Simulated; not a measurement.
# MeCHO on W (100)

Aim: for W, adsorb MeCHO from several starts and take the binding apart.

The COD cell was measured well above room temperature, so it is larger than a cold one.

Method: DFT PBE+D3(BJ), scalar-relativistic, plane waves, PAW.

3 further runs of the same task are left out: 3 set aside as unsound or not needed.

**1. The system as given**

The structure is tetragonal, space group P4mm (No. 99). Conventional cell: a = 3.159 Å, b = 3.159 Å, c = 22.319 Å, α = 90.00°, β = 90.00°, γ = 90.00°. W (site symmetry 4mm) is surrounded by 9 W at 2.74 to 3.16 Å. W (site symmetry 4mm) is surrounded by 8 W at 2.72 to 2.74 Å. W (site symmetry 4mm) has 14 W at 2.72 to 3.16 Å as nearest neighbours. W (site symmetry 4mm) is surrounded by 8 W at 2.64 to 2.77 Å. Around W (site symmetry 4mm) lie 4 W at 2.64 Å.

Structure file:

```xyz
20
Lattice="6.3187 0.0000 0.0000 0.0000 6.3187 0.0000 0.0000 0.0000 22.3187" Properties=species:S:1:pos:R:3 pbc="T T T"
W     1.5797    4.7391    8.0000
W     1.5797    1.5797    8.0000
W     4.7391    4.7391    8.0000
W     4.7391    1.5797    8.0000
W     3.1594    3.1594    9.5797
W     3.1594    0.0000    9.5797
W     0.0000    3.1594    9.5797
W     0.0000    0.0000    9.5797
W     4.7391    1.5797   11.1329
W     4.7391    4.7391   11.1329
W     1.5797    1.5797   11.1329
W     1.5797    4.7391   11.1329
W     0.0000    0.0000   12.7779
W     0.0000    3.1594   12.7779
W     3.1594    0.0000   12.7779
W     3.1594    3.1594   12.7779
W     1.5797    4.7391   14.1846
W     1.5797    1.5797   14.1846
W     4.7391    4.7391   14.1846
W     4.7391    1.5797   14.1846
```

Miller indices refer to the conventional cell of the relaxed bulk, Im-3m (No. 229): a = 3.159 Å, b = 3.159 Å, c = 3.159 Å, α = 90.00°, β = 90.00°, γ = 90.00°.

It is a (100) slab, 6.3 Å thick as cut, with 16 Å of vacuum, in a 2×2 surface cell; its outer planes are W (top) and W (bottom). An earlier relaxation, lower half held, gave -207684.9178 eV, work function 4.07 eV (top face), 4.22 eV (bottom face), dipole along +c 0.034 e·Å per cell.

**2. MeCHO, flat, over a top (W) site**

Contents of input.yaml:

```yaml
crystal:
  lattice:
    - [6.3187499463, 0.0, 0.0]
    - [0.0, 6.3187499463, 0.0]
    - [0.0, 0.0, 26.1308499463]
  atoms:
    - { symbol: W, position: [0.25, 0.75, 0.3061515418] }
    - { symbol: W, position: [0.25, 0.25, 0.3061515418] }
    - { symbol: W, position: [0.75, 0.75, 0.3061515418] }
    - { symbol: W, position: [0.75, 0.25, 0.3061515418] }
    - { symbol: W, position: [0.5, 0.5, 0.3666045118] }
    - { symbol: W, position: [0.5, 0.0, 0.3666045118] }
    - { symbol: W, position: [0.0, 0.5, 0.3666045118] }
    - { symbol: W, position: [0.0, 0.0, 0.3666045118] }
    - { symbol: W, position: [0.75, 0.25, 0.4260442407] }
    - { symbol: W, position: [0.75, 0.75, 0.4260442407] }
    - { symbol: W, position: [0.25, 0.25, 0.4260442407] }
    - { symbol: W, position: [0.25, 0.75, 0.4260442407] }
    - { symbol: W, position: [0.0, 0.0, 0.4889956691] }
    - { symbol: W, position: [0.0, 0.5, 0.4889956691] }
    - { symbol: W, position: [0.5, 0.0, 0.4889956691] }
    - { symbol: W, position: [0.5, 0.5, 0.4889956691] }
    - { symbol: W, position: [0.25, 0.75, 0.5428303068] }
    - { symbol: W, position: [0.25, 0.25, 0.5428303068] }
    - { symbol: W, position: [0.75, 0.75, 0.5428303068] }
    - { symbol: W, position: [0.75, 0.25, 0.5428303068] }
    - { symbol: C, position: [-0.0617274896, 0.0805925821, 0.6486822023] }
    - { symbol: C, position: [0.0064260718, 0.3068694578, 0.6486822023] }
    - { symbol: O, position: [0.1942867099, 0.3516522034, 0.6486822023] }
    - { symbol: H, position: [-0.23715498, 0.071317357, 0.6486822023] }
    - { symbol: H, position: [0.0, 0.0, 0.6833576913] }
    - { symbol: H, position: [0.0, 0.0, 0.6140105402] }
    - { symbol: H, position: [-0.110912254, 0.4322595444, 0.6486822023] }
basis:
  ecutwfc: 420
kpoints:
  mp_grid: { grid: [3, 3, 1] }
hamiltonian:
  xc: pbe
  dispersion: d3bj
scf:
  occupations: { method: gaussian, width: 0.1 }
output:
  forces: true
  eigenvalues: true
  write_density: true
  write_potential: true
  elf: true
  volumetric_format: npy
relax:
  adjacent_minimum: "off"
  f_tol: 0.04
  max_steps: 100
  constraints: [{ sites: [0, 1, 2, 3, 4, 5, 6, 7] }]
efield:
  axis: 3
  dipole_correction: true
  ramp_width: 0.04
```

Started as:

```sh
dft run input.yaml --threads 4 --pin off --max-ram 10240MiB --backend cpu --events-out ev --progress --plain --runs-dir out
```

Output:

```text
Warning: RAYON_NUM_THREADS=4 ignored (pool sized by the plan → 4); use --threads N
Engine: dft, x86_64-unknown-linux-gnu
Pseudopotentials: kind: paw
Pseudopotential: W, paw, valence charge 14, recommended cutoff 420 eV (normal), W.paw
Pseudopotential: C, paw, valence charge 4, recommended cutoff 420 eV (normal), C.paw
Pseudopotential: O, paw, valence charge 6, recommended cutoff 420 eV (normal), O.paw
Pseudopotential: H, paw, valence charge 1, recommended cutoff 420 eV (normal), H.paw
Functional definition: PBE
  parameter kappa = 0.804
  parameter beta = 0.06672455060314922
  exchange = pbe_x(kappa = kappa, mu = beta*pi^2/3)
  correlation = pbe_c(beta = beta)
Crystal: 27 atoms, lattice volume = 1043.316 Å³
Basis set: ecut = 420 eV, 20443 PW (Γ), exchange–correlation on 90×90×360 points (8 copies of the dense FFT grid, shifted against one another)
Bands: 179, of which v1, the nominal top of the filled ones, is band 149 counted from 1 (148 counted from 0)
Symmetry: 1 space group operations
Space group: P1 (ITA 1), of the structure as read, at distance tolerance 1.0e-4 Å
k-points: 5 of 9 (time reversal used)
Non-local potential: W, projectors of the file, l = 0: 3, l = 1: 2, l = 2: 2, l = 3: 1
Non-local potential: C, projectors of the file, l = 0: 2, l = 1: 2, l = 2: 1
Non-local potential: O, projectors of the file, l = 0: 2, l = 1: 2, l = 2: 1
Non-local potential: H, projectors of the file, l = 0: 2, l = 1: 1
PAW form: soft (Blöchl's): semilocal exchange-correlation on the pseudo side does not see the compensation charge
PAW one-centre angular grid: W, 590 points (default); XC on 64 Gauss nodes
PAW one-centre angular grid: C, 110 points (default); XC on 64 Gauss nodes
PAW one-centre angular grid: O, 110 points (default); XC on 64 Gauss nodes
PAW one-centre angular grid: H, 110 points (default); XC on 64 Gauss nodes
Initial density: superposition of atomic densities (neutral atoms: chi_scale 0, normalization atom), corrected by the library's trained network
Initial wavefunctions: pseudopotential atomic-orbital guess
Functional: x = pbe(κ = 0.804, μ = 0.2195149727645171), c = pbe(β = 0.06672455060314922)
SCF iter   1: F=—  HF=-208818.439356 eV  |F-HF|=—  |Δ(HF+E_count)|=         —  Δρ=9.96e-3  dr2=2.04e1  ethr=1.77e-3  p=0.106 e·Å  D=1.84e-2 V/Å  ΔV_dip=-0.48 eV  dr2_dipole=6.87e0  V_vac-E_F(+/−)=4.03/4.51 eV  ⟨swp⟩=10.4  Hψ=4571  notcnv=0
efield: sawtooth ramp at fractional position 0.9748 (placed from the atoms, in the widest stretch of the axis that holds none; the zero of the levels goes with the place), width 0.0400; the density the first Hamiltonian is built on has a dipole p = 0.106 e·Å; the dipole correction subtracts the counter field D = 1.84e-2 V/Å, which shifts the + side's vacuum level by -0.48 eV against the − side's; the planar-averaged density in the ramp window peaks in size at 2.5e-5 e/Å³
preconditioner: auto → LDOS  [metal: Δε(μ)=0.015 eV  Ē_g=4.932 eV  σ=0.100 eV  W_gap=0.08  n_scr=182 (ndim 8)  ℏωp=13.4 eV  f_vac=0.569  D(μ)=31.67/eV (n_scr^D=246)  β→1.0]
SCF iter   2: F=—  HF=-208818.086429 eV  |F-HF|=—  |Δ(HF+E_count)|=   3.53e-1  Δρ=4.18e-3  dr2=5.87e-1  ethr=1.77e-3  p=0.154 e·Å  D=2.67e-2 V/Å  ΔV_dip=-0.70 eV  dr2_dipole=9.42e-2  V_vac-E_F(+/−)=3.60/4.30 eV  ⟨swp⟩=2.0  Hψ=1082  notcnv=0  defer=94
SCF iter   3: F=—  HF=-208818.084495 eV  |F-HF|=—  |Δ(HF+E_count)|=   1.93e-3  Δρ=2.29e-3  dr2=1.57e-1  ethr=1.97e-4  p=0.140 e·Å  D=2.43e-2 V/Å  ΔV_dip=-0.63 eV  dr2_dipole=8.39e-3  V_vac-E_F(+/−)=3.66/4.30 eV  ⟨swp⟩=2.0  Hψ=1184  notcnv=0  defer=94
SCF iter   4: F=—  HF=-208818.071429 eV  |F-HF|=—  |Δ(HF+E_count)|=   1.31e-2  Δρ=4.60e-4  dr2=4.87e-3  ethr=5.26e-5  p=0.146 e·Å  D=2.53e-2 V/Å  ΔV_dip=-0.66 eV  dr2_dipole=4.45e-9  V_vac-E_F(+/−)=3.61/4.27 eV  ⟨swp⟩=2.0  Hψ=1118  notcnv=0  defer=94
SCF iter   5: F=—  HF=-208818.070865 eV  |F-HF|=—  |Δ(HF+E_count)|=   5.64e-4  Δρ=1.56e-4  dr2=7.29e-4  ethr=1.63e-6  p=0.146 e·Å  D=2.53e-2 V/Å  ΔV_dip=-0.66 eV  dr2_dipole=1.08e-6  V_vac-E_F(+/−)=3.60/4.26 eV  ⟨swp⟩=2.6  Hψ=1271  notcnv=0  defer=90
SCF iter   6: F=—  HF=-208818.070886 eV  |F-HF|=—  |Δ(HF+E_count)|=   2.10e-5  Δρ=6.25e-5  dr2=1.60e-4  ethr=2.45e-7  p=0.147 e·Å  D=2.54e-2 V/Å  ΔV_dip=-0.66 eV  dr2_dipole=6.52e-6  V_vac-E_F(+/−)=3.59/4.26 eV  ⟨swp⟩=2.0  Hψ=1148  notcnv=0  defer=90
SCF iter   7: F=-208818.070899 eV  HF=-208818.070906 eV  |F-HF|=7.53e-6  |Δ(HF+E_count)|=   1.99e-5  Δρ=2.21e-5  dr2=1.27e-5  ethr=1.34e-8  p=0.147 e·Å  D=2.55e-2 V/Å  ΔV_dip=-0.67 eV  dr2_dipole=6.04e-7  V_vac-E_F(+/−)=3.59/4.26 eV  ⟨swp⟩=24.6  Hψ=9967  notcnv=0
SCF 1 converged in 7 iterations: F = -208818.070899 eV  dr2 = 1.27e-5
relax step   1: F+E_penalty+E_count = -208818.07089884 eV  Δ(F+E_penalty+E_count) = +0.000e0 eV  max|allowed force component| = 1.882e0 eV/Å  Δτ_max = 0.0000 Å  (7 SCF iters, dr2 threshold 4.00e-5 eV, accepted)
[... 12 lines left out ...]
relax step   2: F+E_penalty+E_count = -208818.46995972 eV  Δ(F+E_penalty+E_count) = -3.991e-1 eV  max|allowed force component| = 1.940e0 eV/Å  Δτ_max = 0.1947 Å  (6 SCF iters, dr2 threshold 1.00e-4 eV, accepted)
[... 30 lines left out ...]
relax step   5: F+E_penalty+E_count = -208820.03093279 eV  Δ(F+E_penalty+E_count) = -4.673e-1 eV  max|allowed force component| = 3.178e0 eV/Å  Δτ_max = 0.1952 Å  (6 SCF iters, dr2 threshold 1.00e-4 eV, accepted)
[... 49 lines left out ...]
relax step  10: F+E_penalty+E_count = -208820.66625048 eV  Δ(F+E_penalty+E_count) = -3.874e-2 eV  max|allowed force component| = 3.417e-1 eV/Å  Δτ_max = 0.1927 Å  (6 SCF iters, dr2 threshold 2.78e-5 eV, accepted)
[... 52 lines left out ...]
relax step  15: F+E_penalty+E_count = -208820.69987644 eV  Δ(F+E_penalty+E_count) = -6.332e-4 eV  max|allowed force component| = 2.847e-2 eV/Å  Δτ_max = 0.0217 Å  (7 SCF iters, accepted)
WARN: The output density's exchange-correlation potential varies sharply where the density is thin. Do not read a vacuum level from v_tot or v_xc, or from such a field of the output density. On a cell that repeats whose density bears no net charge and no dipole along the vacuum's axis use v_es (v_loc + v_h of the components); under efield.dipole_correction with no amplitude use v_es + v_field, which holds any external_charges[].barrier, or the levels of the report's work_function block, which leave it out; under a non-zero efield.amplitude the vacuum is tilted and has no level; on a cell that repeats and bears such a dipole with no correction it is tilted too, and efield.dipole_correction with no amplitude gives each side of its ramp a level where efield: is served; in a cell that repeats whose density bears a net charge (total_charge, or a fill off its count) it is curved and has none; of a slab under crystal.periodic whose density bears no net charge use v_es, which has a level on each side, short of where the two are joined; of another it falls or rises all the way out and has none; of a slab beside external_charges read slab_vacuum_level instead, which it has where they leave it neutral. The grid or the basis barely resolves most such structure, and the values can differ between equally converged runs; as a rule a tighter scf.convergence.dr2_threshold does not remove it. Where the density itself ripples (under the LDA too) a higher basis.ecutwfc lessens it. The files hold the spikes' plane waves up to the density's cutoff. Files: v_tot_of_output_density and the like, and their columns of v_z.tsv (output.write_potential); v_xc_of_output_density and the like, and their columns of v_comp_z.tsv (output.write_potential_components). Measured: with its Gaussian average of σ = 0.25 Å subtracted twice, the exchange-correlation potential is over 0.1 eV at 241 of the grid points where the equally averaged density (valence and model cores) is under 1e-3 e/Å³, and 0.375 eV at the most among them, at an averaged density of 9.2e-4 e/Å³. The input density's (outcome.potential() and, of a run that writes arrays, v_tot and v_xc) is over 0.1 eV, so measured, at 252 points of its own thin density, 0.374 eV at the most. See output.write_potential in the manual, Limitations
SCF converged after 7 iterations
Free energy (F): -208820.699876 eV
Harris-Foulkes:  -208820.699876 eV  (|F-HF|=1.47e-8)
Internal energy: -208820.606117 eV  (E = F + TS)
E sigma→0 (E₀):  -208820.652997 eV
Entropy (-TS):   -0.093759 eV (-3.473 meV/atom)
Fermi energy:    4.561409 eV
Dipole field:    D = 0.017320 V/Å  (p = 0.099862 e·Å, saw-weighted, corrected)
Work function:   Φ+ = 3.7030 eV   Φ− = 4.1556 eV
Levels:          The Fermi level and band energies are counted from a zero that moves with the ramp; work functions are not
--- Per-component energies (eV) ---
  E_band       = -6712.024697
  E_kinetic    = 9373.317303
  E_local      = -402321.331892  (includes V_loc(G=0)·N_el)
  E_nonlocal   = 136.262161
  E_hartree    = 196822.805164
  E_xc         = -5519.032369
  E_vxc        = -5001.461095  (∫ρ·V_xc dr)
  E_paw        = -171609.771776  (= ΣΔE_a)
  E_vpaw       = -2551.893857  (= ΣTr[D̂ρ^β])
  E_aug_tail   = -0.004137  (compensation charges beyond the density's cutoff)
  E_efield     = 0.000865  (sawtooth field / dipole correction)
  E_vefield    = 7.464871  (∫n·V_field dr)
  E_ewald      = 164307.205584
  E_disp       = -10.057020  (pairwise vdW)
  E_smearing   = -0.093759  (= −TS)
  E_closure    = 0.000000  (closes the sum)
  Σ components = -208820.699876   (vs F -208820.699876, Δ=0.00e0)
--- Forces (eV/Å), atoms counted from 1 ---
  atom   1  W     -0.06029479     0.10502685     1.30703441
  atom   2  W      0.00364135     0.04591320     1.34884950
  atom   3  W      0.00896399    -0.01224543     1.32817253
  atom   4  W      0.06759774    -0.04101102     1.35160769
  atom   5  W     -0.00448792    -0.05964542    -1.32675372
  atom   6  W      0.00844973    -0.02782676    -1.30698633
  atom   7  W      0.01530602     0.02293300    -1.33225344
  atom   8  W     -0.03643049    -0.04725912    -1.37826667
  atom   9  W     -0.00333715    -0.00477632     0.00215244
  atom  10  W     -0.00207356     0.00687229     0.00071084
  atom  11  W      0.00468447    -0.00811663     0.00863925
  atom  12  W      0.00296715     0.00651049     0.00380958
  atom  13  W     -0.00498539     0.00679809     0.00732626
  atom  14  W      0.00280170     0.00086932    -0.00554518
  atom  15  W      0.01192605    -0.02482725    -0.00916843
  atom  16  W      0.00542846     0.01442413    -0.00016695
  atom  17  W     -0.00641956     0.02173913     0.01694270
  atom  18  W     -0.02193349     0.00313117    -0.00894001
  atom  19  W      0.00137250    -0.00325282    -0.01330144
  atom  20  W     -0.00986027    -0.00043269     0.00956921
  atom  21  C     -0.00481560     0.00536859    -0.00752174
  atom  22  C      0.01177214    -0.02846991    -0.00940896
  atom  23  O      0.00881477    -0.00451873     0.00551328
  atom  24  H      0.00404479     0.00275518    -0.00077712
  atom  25  H      0.00107508     0.00724883     0.01435177
  atom  26  H      0.00129218     0.00085083    -0.00103846
  atom  27  H     -0.00552639     0.01195015    -0.00452153
  max |Σ_I F_I| component: 2.95e-5 eV/Å
--- Band table (eV; the first three rows and the last of 5) ---
[... 4 lines left out ...]
--- Relaxed structure (15 steps of the walk, 14 accepted, 0 SCFs on fresh bases) ---
  F+E_penalty+E_count = -208820.69987644 eV   max|allowed force component| = 2.847e-2 eV/Å
  atoms:
    - { symbol: W, position: [0.24999999999999994, 0.7499999999999999, 0.3061515418] }
    - { symbol: W, position: [0.24999999999999994, 0.24999999999999994, 0.3061515418] }
    - { symbol: W, position: [0.7499999999999999, 0.7499999999999999, 0.3061515418] }
    - { symbol: W, position: [0.7499999999999999, 0.24999999999999994, 0.3061515418] }
    - { symbol: W, position: [0.4999999999999999, 0.4999999999999999, 0.3666045118] }
    - { symbol: W, position: [0.4999999999999999, 0.0, 0.3666045118] }
    - { symbol: W, position: [0.0, 0.4999999999999999, 0.3666045118] }
    - { symbol: W, position: [0.0, 0.0, 0.3666045118] }
    - { symbol: W, position: [0.7512086317545738, 0.25293242908869146, 0.4270197924317873] }
    - { symbol: W, position: [0.7488306243755808, 0.7496071472863678, 0.4264976493767535] }
    - { symbol: W, position: [0.2485090004255309, 0.24674923541905977, 0.4271651238436477] }
    - { symbol: W, position: [0.2523584343883666, 0.7505152778199857, 0.426738477566615] }
    - { symbol: W, position: [-0.002232262707062868, -0.004399435272524625, 0.48760636590909834] }
    - { symbol: W, position: [0.001745625865557146, 0.5003676397527119, 0.48849262077112776] }
    - { symbol: W, position: [0.5052453250619259, 0.005081763189705368, 0.4884999273074994] }
    - { symbol: W, position: [0.4941011571657297, 0.49695403053825266, 0.48811481910908] }
    - { symbol: W, position: [0.2682905829757596, 0.7833203556745972, 0.5444443674923941] }
    - { symbol: W, position: [0.23212904117756583, 0.23085318150306008, 0.5509619553347171] }
    - { symbol: W, position: [0.727178934520789, 0.7239538091895865, 0.5433187372469345] }
    - { symbol: W, position: [0.7823927565307147, 0.2679523363778744, 0.547259812833544] }
    - { symbol: C, position: [-0.05375976093573043, 0.07347158504289278, 0.6546527714972916] }
    - { symbol: C, position: [-0.004705688146448243, 0.24753713222905793, 0.6167038521298882] }
    - { symbol: O, position: [0.19664792393028804, 0.33426406138937104, 0.621756158130859] }
    - { symbol: H, position: [-0.2149862313534629, 0.011833306636504922, 0.6492674029236614] }
    - { symbol: H, position: [-0.038437619263445875, 0.1311178476421644, 0.694266524517388] }
    - { symbol: H, position: [0.058070446001652815, -0.0583745008714151, 0.6490573726094797] }
    - { symbol: H, position: [-0.13193507884540895, 0.3829772675353814, 0.6182863286910227] }
```

Wall time 8.7 min (4 threads of Intel Xeon Platinum 8259CL at 2.50GHz (Skylake/Cascade Lake), shared host); peak memory 3.7 GiB.

Step by step:

```
step  E - E(step 1) (eV/cell)  largest force component (eV/Å)
   1                   0.0000                          1.8815
   2                  -0.3991                          1.9403
   3                  -0.8737                          2.4215
   4                  -1.4927                          3.0028
   5                  -1.9600                          3.1776
   6                  -2.2711                          0.8610
   7                  -2.4281                          0.7171
   8                  -2.5030                          0.4207
   9                  -2.5566                          0.2844
  10                  -2.5954                          0.3417
  11                  -2.6164                          0.2491
  12                  -2.6238                          0.1476
  13                  -2.6160                          0.2329
  14                  -2.6283                          0.0425
  15                  -2.6290                          0.0285
```

Step 1 is the start. Step 13 was tried and not accepted.

The cell repeats along c, and a dipole correction in the vacuum removes the field between the copies.

Atoms 1, 2, 3, 4, 5, 6, 7, 8 (counted from 1; the input counts from 0) are held at their places.

This gives work function 3.70 eV (top face), 4.16 eV (bottom face); dipole along +c 0.100 e·Å per cell.

Plane-averaged electrostatic potential energy of an electron across the slab, counted from the Fermi level:

(z (Å), V (eV)): (2.03, 4.16), (2.61, 4.16), (2.90, 4.16), (3.48, 4.15), (3.77, 4.15), (4.36, 4.14), (4.65, 4.13), (5.23, 4.06), (5.52, 3.98), (6.10, 3.50), (6.68, 1.83), (6.97, -0.26), (7.55, -10.18), (7.84, -14.13), (8.42, -12.08), (8.71, -9.31), (9.29, -13.73), (9.58, -15.46), (10.16, -10.84), (10.45, -9.97), (11.03, -15.21), (11.61, -11.95), (11.90, -9.36), (12.48, -14.09), (12.78, -15.52), (13.36, -11.08), (13.65, -10.75), (14.23, -14.96), (14.52, -13.41), (15.10, -3.48), (15.68, 0.28), (15.97, -1.03), (16.55, -0.08), (16.84, 0.04), (17.42, 1.88), (17.71, 2.97), (18.29, 3.14), (18.58, 3.52), (19.16, 3.68), (19.45, 3.69), (20.03, 3.70), (20.61, 3.70), (20.90, 3.70), (21.49, 3.70), (21.78, 3.70), (22.36, 3.70), (22.65, 3.70), (23.23, 3.70), (23.52, 3.70), (24.10, 3.70)

Density in a lattice plane of the grid's cell (edges 6.32 and 6.32 Å, at 0.617 of the third edge), which holds C and O and H.

Ten even steps from '0' (0.01 e/Å³) to '9' (6.66 e/Å³):
```
000000000000000000000000
000000000000000000000000
000000000000000000000000
000000000000000000000000
000000000000000000000000
000000000000000000000000
000000000000000000000000
000000000000000000000000
000000000000000000000000
000000000000000000000000
000011000000000000000000
001245310000000000001210
112489620000000000001221
222478520000000000000122
222233210000000000000112
221100000000000000000012
110000000000000000000011
000000000000000000000000
000000000000000000000000
000000000000000000000000
```
Columns run along the first of these edges and rows up along the second, over one cell in 24 and 20 even steps from the bottom left corner. Atoms in the plane (fractional): C at (1.00, 0.25), O at (0.20, 0.33), H at (0.87, 0.38).

ELF in the same plane.

Ten even steps from ' ' (0.01) to '@' (1.00):
```
--==--..        ..........          ..::::....::
::--::..          ..........                  ..
......            ....::::::..                  
                  ....::--::....                
                  ....::--::....                
                  ....::::::..                  
                    ..........                  
                        ....                    
      ....::..              ................    
    ..==****++--..          ........::==++**==..
....--**%%%%##**--            ....::==##@@@@%%++
----++##%%%%%%##++..          ....--**@@@@@@@@##
++++**##====####**::            ..::**@@@@@@@@%%
::++####++++##%%**--              ..--**%%%%%%++
  ::**######%%##++::                  ::==**++..
----======****++--..                    ::==++==
##**--::..::--::..                      ..==**##
**==::                                ....--++**
--::..                            ..::----::----
::::::          ......            ..--==--::::::
```
Columns run along the first of these edges and rows up along the second, over one cell in 24 and 20 even steps from the bottom left corner. Atoms in the plane (fractional): C at (1.00, 0.25), O at (0.20, 0.33), H at (0.87, 0.38).

Both are smooth fields of the valence electrons: close to the nuclei they are not physical.

Outside the cores ELF peaks at 1.00 at H; 0.95 on the C–C line, 0.7 Å from C; 0.89 beside O, off the lines to its neighbours, 0.6 Å from O.

(Continued in part 2 of 3.)
